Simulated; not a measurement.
# MgO: interstitial Li, part 2 of 3

What does interstitial Li do to the electrons of MgO (P6_3/mmc host)? The defect is relaxed in a supercell and its densities are compared with the perfect crystal's.

DFT PBE, scalar-relativistic, plane waves, PAW. The steps go on from the part before.

## 4. The neutral defect

input.yaml reads:

```yaml
crystal:
  lattice:
    - [5.229567, -3.019292, -4.178041]
    - [-5.229567, 3.019292, -4.178041]
    - [5.229567, 9.057875, 4.17804]
  atoms:
    - { symbol: Mg, position: [0.7914119541, 0.6286263243, 0.1667805588] }
    - { symbol: Mg, position: [0.3004625554, 0.1239142872, 0.1569051212], spin: 0.2 }
    - { symbol: Mg, position: [0.6263376788, 0.9607206614, 0.3334648052] }
    - { symbol: Mg, position: [0.1224895034, 0.4721745719, 0.3334629668], spin: 0.2 }
    - { symbol: Mg, position: [0.4770206898, 0.3004796943, 0.5100328351], spin: 0.2 }
    - { symbol: Mg, position: [0.9580959201, 0.7953124068, 0.5001587905] }
    - { symbol: Mg, position: [0.2938833054, 0.625951353, 0.6654776751] }
    - { symbol: Mg, position: [0.7924665026, 0.1256756129, 0.6702063469] }
    - { symbol: Mg, position: [0.1262932544, 0.9599647263, 0.8317193577] }
    - { symbol: Mg, position: [0.6280433235, 0.4617149779, 0.8352184398] }
    - { symbol: Mg, position: [0.9618722653, 0.2939359598, 0.0014516963] }
    - { symbol: Mg, position: [0.4557239786, 0.7889304423, -0.0032772048] }
    - { symbol: Mg, position: [0.860135763, 0.0371471829, 0.1578694096] }
    - { symbol: Mg, position: [0.3785036632, 0.5423775007, 0.1672293744] }
    - { symbol: Mg, position: [0.7091730216, 0.3774392784, 0.333470325] }
    - { symbol: Mg, position: [0.2126897916, 0.8662749113, 0.3334727841] }
    - { symbol: Mg, position: [0.5447402796, 0.7086162855, 0.4997005488] }
    - { symbol: Mg, position: [0.0357299827, 0.2127430625, 0.5090594424] }
    - { symbol: Mg, position: [0.3753827967, 0.042572172, 0.6655645657] }
    - { symbol: Mg, position: [0.8816615649, 0.5476235128, 0.6701787929] }
    - { symbol: Mg, position: [0.2110112319, 0.37643884, 0.8351045617] }
    - { symbol: Mg, position: [0.7093696505, 0.8747979397, 0.8318235417] }
    - { symbol: Mg, position: [0.0432866374, 0.7104752077, 0.0013740717] }
    - { symbol: Mg, position: [0.5449500042, 0.2109130667, -0.0032411651] }
    - { symbol: O, position: [0.0473027757, 0.8889797085, 0.1739311114] }
    - { symbol: O, position: [0.5446378877, 0.3749996721, 0.1648963191] }
    - { symbol: O, position: [0.8829898201, 0.2071523968, 0.3334632355] }
    - { symbol: O, position: [0.3787687277, 0.7092721453, 0.3334641265] }
    - { symbol: O, position: [0.7132076237, 0.5435723449, 0.502042857] }
    - { symbol: O, position: [0.2068387388, 0.0485125177, 0.4930135182] }
    - { symbol: O, position: [0.5405331719, 0.8726185715, 0.6645337156] }
    - { symbol: O, position: [0.0449561652, 0.3808037582, 0.6707508574] }
    - { symbol: O, position: [0.3766759295, 0.2098354756, 0.8321919268] }
    - { symbol: O, position: [0.8779529267, 0.7111134834, 0.8347475439] }
    - { symbol: O, position: [0.2094639767, 0.5415484267, 0.0023949869] }
    - { symbol: O, position: [0.7076682244, 0.0435163693, -0.0038223202] }
    - { symbol: O, position: [0.6233647471, 0.7940250081, 0.1653761641] }
    - { symbol: O, position: [0.1303602374, 0.2892062975, 0.1747626414], spin: 0.2 }
    - { symbol: O, position: [0.4522016295, 0.1314121587, 0.333469349], spin: 0.2 }
    - { symbol: O, position: [0.9566507633, 0.6290803167, 0.3334701137] }
    - { symbol: O, position: [0.2890620241, 0.4479153509, 0.4921666312], spin: 0.2 }
    - { symbol: O, position: [0.7914521142, 0.9621152212, 0.5015531463] }
    - { symbol: O, position: [0.1276637883, 0.7948721812, 0.6644270219] }
    - { symbol: O, position: [0.6299211531, 0.2931188614, 0.6710067694] }
    - { symbol: O, position: [0.9607024709, 0.126640164, 0.8347754166] }
    - { symbol: O, position: [0.4593897312, 0.625329239, 0.8321525721] }
    - { symbol: O, position: [0.7967067118, 0.4639125712, 0.0025125704] }
    - { symbol: O, position: [0.2923824896, 0.9555774774, -0.0040692999] }
    - { symbol: Li, position: [0.171602474, 0.1718666779, 0.3334627849], spin: 0.2 }
magnetization:
  spin_polarized: true
basis:
  ecutwfc: 420
  fft_grid_basis: typed
kpoints:
  mp_grid: { grid: [2, 2, 2] }
hamiltonian:
  xc: pbe
  pseudopotentials: { kind: paw }
scf:
  occupations: { method: gaussian, width: 0.05 }
output:
  forces: true
  stress: false
  eigenvalues: true
  bader: true
  write_density: true
  volumetric_format: npy
  populations: true
```

Command:

```bash
dft run input.yaml --threads 4 --pin off --max-ram 10240MiB --backend cpu --events-out ev --progress --plain --runs-dir out
```

The log of the run, cut to the lines that bear on the results:

```text
Warning: at least one further symmetry operation maps every atom of the structure, as the run holds it, onto an atom to within 2.04e-5 (fractional), and is not used: no operation is sought that the atoms, as the run holds them, miss by more than 2.00e-5, twice crystal.symmetry.tolerance [...]
Warning: RAYON_NUM_THREADS=4 ignored (pool sized by the plan → 4); use --threads N
[...]
Pseudopotentials: kind: paw
Pseudopotential: Mg, paw, valence charge 10, recommended cutoff 420 eV (normal), Mg.paw
Pseudopotential: O, paw, valence charge 6, recommended cutoff 420 eV (normal), O.paw
Pseudopotential: Li, paw, valence charge 3, recommended cutoff 420 eV (normal), Li.paw
Functional definition: PBE
[...]
WARN: the starting moments were not kept: the SCF closed with an absolute magnetisation of 2.2e-4 μB, where they sum to 1.4 μB in size (7 sites). That is at most 0.1 of that sum. Measured as dr2_m measures the in/out step, that magnetisation stands 6.4e-10 eV from none, at or under the [...]
    31      O     -1.7367     0.0058     0.0000
    32      O     -1.7332     0.0054     0.0000
    33      O     -1.7332     0.0054     0.0000
    34      O     -1.7369     0.0053     0.0000
    35      O     -1.7367     0.0058     0.0000
    36      O     -1.7413     0.0054     0.0000
    37      O     -1.7375     0.0044     0.0000
    38      O     -1.7418     0.0046     0.0000
    39      O     -1.7447     0.0058     0.0000
    40      O     -1.7375     0.0044     0.0000
    41      O     -1.7413     0.0055     0.0000
    42      O     -1.7370     0.0053     0.0000
    43      O     -1.7369     0.0058     0.0000
    44      O     -1.7335     0.0054     0.0000
    45      O     -1.7335     0.0054     0.0000
    46      O     -1.7370     0.0053     0.0000
    47      O     -1.7370     0.0058     0.0000
    48     Li      0.8505     0.0010     0.0000
  estimated error of the sums over rays = 4.5e-4 e
```

It took 2.8 min on 4 threads of Arm Neoverse V2, shared host; peak memory 3.2 GiB.

Density of the defect cell less that of the perfect one in a lattice plane of the grid's cell (edges 7.34 and 7.34 Å, at 0.333 of the third edge), which holds Mg and O and Li.

Ten even steps from ' ' (-4.22 e/Å³) to '@' (6.88 e/Å³):
```
----------::::----------------------------------
--------    --==--------------------------------
--------::**##==--------------------------------
--------++++==----------------------------------
--------------------==--------------------------
==------------------==------------------------==
--------------------------------------------====
------------------------------------------------
----==++++==------------------------------------
--==##@@++--------------------------------------
--====    ------------------------====----------
----..  ::----------------------======----------
------------------------------------------------
------------------------------------------------
--------======------------------------------====
------++%%##==------======------------------====
----==##@@**==----======------------------====--
------======------==----::----------------------
--------------------------------==--------------
----------------------------========------------
```
Columns run along the first of these edges and rows up along the second, over one cell in 24 and 20 even steps from the bottom left corner. Atoms in the plane (fractional): Mg at (0.63, 0.96), Mg at (0.12, 0.47), Mg at (0.71, 0.38), Mg at (0.21, 0.87), O at (0.88, 0.21), O at (0.38, 0.71), O at (0.45, 0.13), O at (0.96, 0.63), Li at (0.17, 0.17).

## 5. Energy-resolved densities of the defect cell

input.yaml: that of step 4 with these lines changed.

```diff
@@ -7,6 +7,6 @@
     - { symbol: Mg, position: [0.7914119541, 0.6286263243, 0.1667805588] }
-    - { symbol: Mg, position: [0.3004625554, 0.1239142872, 0.1569051212], spin: 0.2 }
+    - { symbol: Mg, position: [0.3004625554, 0.1239142872, 0.1569051212] }
     - { symbol: Mg, position: [0.6263376788, 0.9607206614, 0.3334648052] }
-    - { symbol: Mg, position: [0.1224895034, 0.4721745719, 0.3334629668], spin: 0.2 }
-    - { symbol: Mg, position: [0.4770206898, 0.3004796943, 0.5100328351], spin: 0.2 }
+    - { symbol: Mg, position: [0.1224895034, 0.4721745719, 0.3334629668] }
+    - { symbol: Mg, position: [0.4770206898, 0.3004796943, 0.5100328351] }
     - { symbol: Mg, position: [0.9580959201, 0.7953124068, 0.5001587905] }
@@ -43,6 +43,6 @@
     - { symbol: O, position: [0.6233647471, 0.7940250081, 0.1653761641] }
-    - { symbol: O, position: [0.1303602374, 0.2892062975, 0.1747626414], spin: 0.2 }
-    - { symbol: O, position: [0.4522016295, 0.1314121587, 0.333469349], spin: 0.2 }
+    - { symbol: O, position: [0.1303602374, 0.2892062975, 0.1747626414] }
+    - { symbol: O, position: [0.4522016295, 0.1314121587, 0.333469349] }
     - { symbol: O, position: [0.9566507633, 0.6290803167, 0.3334701137] }
-    - { symbol: O, position: [0.2890620241, 0.4479153509, 0.4921666312], spin: 0.2 }
+    - { symbol: O, position: [0.2890620241, 0.4479153509, 0.4921666312] }
     - { symbol: O, position: [0.7914521142, 0.9621152212, 0.5015531463] }
@@ -54,3 +54,3 @@
     - { symbol: O, position: [0.2923824896, 0.9555774774, -0.0040692999] }
-    - { symbol: Li, position: [0.171602474, 0.1718666779, 0.3334627849], spin: 0.2 }
+    - { symbol: Li, position: [0.171602474, 0.1718666779, 0.3334627849] }
 magnetization:
@@ -67,2 +67,3 @@
   occupations: { method: gaussian, width: 0.05 }
+  n_extra_bands: 18
 output:
@@ -71,5 +72,20 @@
   eigenvalues: true
-  bader: true
-  write_density: true
+  bader: false
+  write_density: false
   volumetric_format: npy
   populations: true
+  band_densities:
+    - { e_range: [-0.25, 0.25] }
+    - { e_range: [-1.2, 0.0] }
+    - { e_range: [0.0, 1.2] }
+  dos:
+    e_range: [-30, 8]
+    de: 0.02
+    method: { smearing: { sigma: 0.03, scheme: gaussian } }
+    projected: { site_lists: { Li: [Li], Mg: [Mg], O: [O] } }
+checkpoint:
+  read: start.run
+  write: ck
+  compress: false
+  write_wavefunctions: false
+  write_every: 100000
```

Command:

```bash
dft run input.yaml --threads 4 --pin off --max-ram 10240MiB --backend cpu --events-out ev --progress --plain --runs-dir out
```

The log of the run, cut to the lines that bear on the results:

```text
Warning: at least one further symmetry operation maps every atom of the structure, as the run holds it, onto an atom to within 2.04e-5 (fractional), and is not used: no operation is sought that the atoms, as the run holds them, miss by more than 2.00e-5, twice crystal.symmetry.tolerance [...]
Warning: checkpoint.read: spin seed differs: saved 5bb959cc699c…, current 4e2197ed297b…; the loaded state replaces the seed-built initial guess (but the starting_ns of a DFT+U solve that opens without the state's occupation matrices), so the run may converge into the producing seed's [...]
Warning: RAYON_NUM_THREADS=4 ignored (pool sized by the plan → 4); use --threads N
[...]
    37      O      7.3892     0.0000
    38      O      7.3893     0.0000
    39      O      7.4106     0.0000
    40      O      7.3892     0.0000
    41      O      7.4085     0.0000
    42      O      7.4072     0.0000
    43      O      7.4096     0.0000
    44      O      7.4080     0.0000
    45      O      7.4080     0.0000
    46      O      7.4072     0.0000
    47      O      7.4096     0.0000
    48     Li      2.3436     0.0000
  spilling = 0.008995 (of n_electrons = 387.000000)
--- Band densities, each state counted as filled ---
  window                                       electrons  max residual (eV)  cut levels
  e_range: [-0.25, 0.25]             1.000000 + 1.000000             1.7e-6           0
  e_range: [-1.2, 0]                 0.250000 + 0.250000             1.0e-6           0
  e_range: [0, 1.2]                  3.000000 + 3.000000             2.8e-6           0
```

Run time: 2.4 min. Hardware: 4 threads of Arm Neoverse V2, shared host; peak memory 3.2 GiB.

A state near the Fermi level.

- Its character is Mg 3s (60 %), O 2s (20 %) and O 2p (15 %).
- The perfect supercell's gap is 3.5 eV at this level.

(Continued in part 3 of 3.)
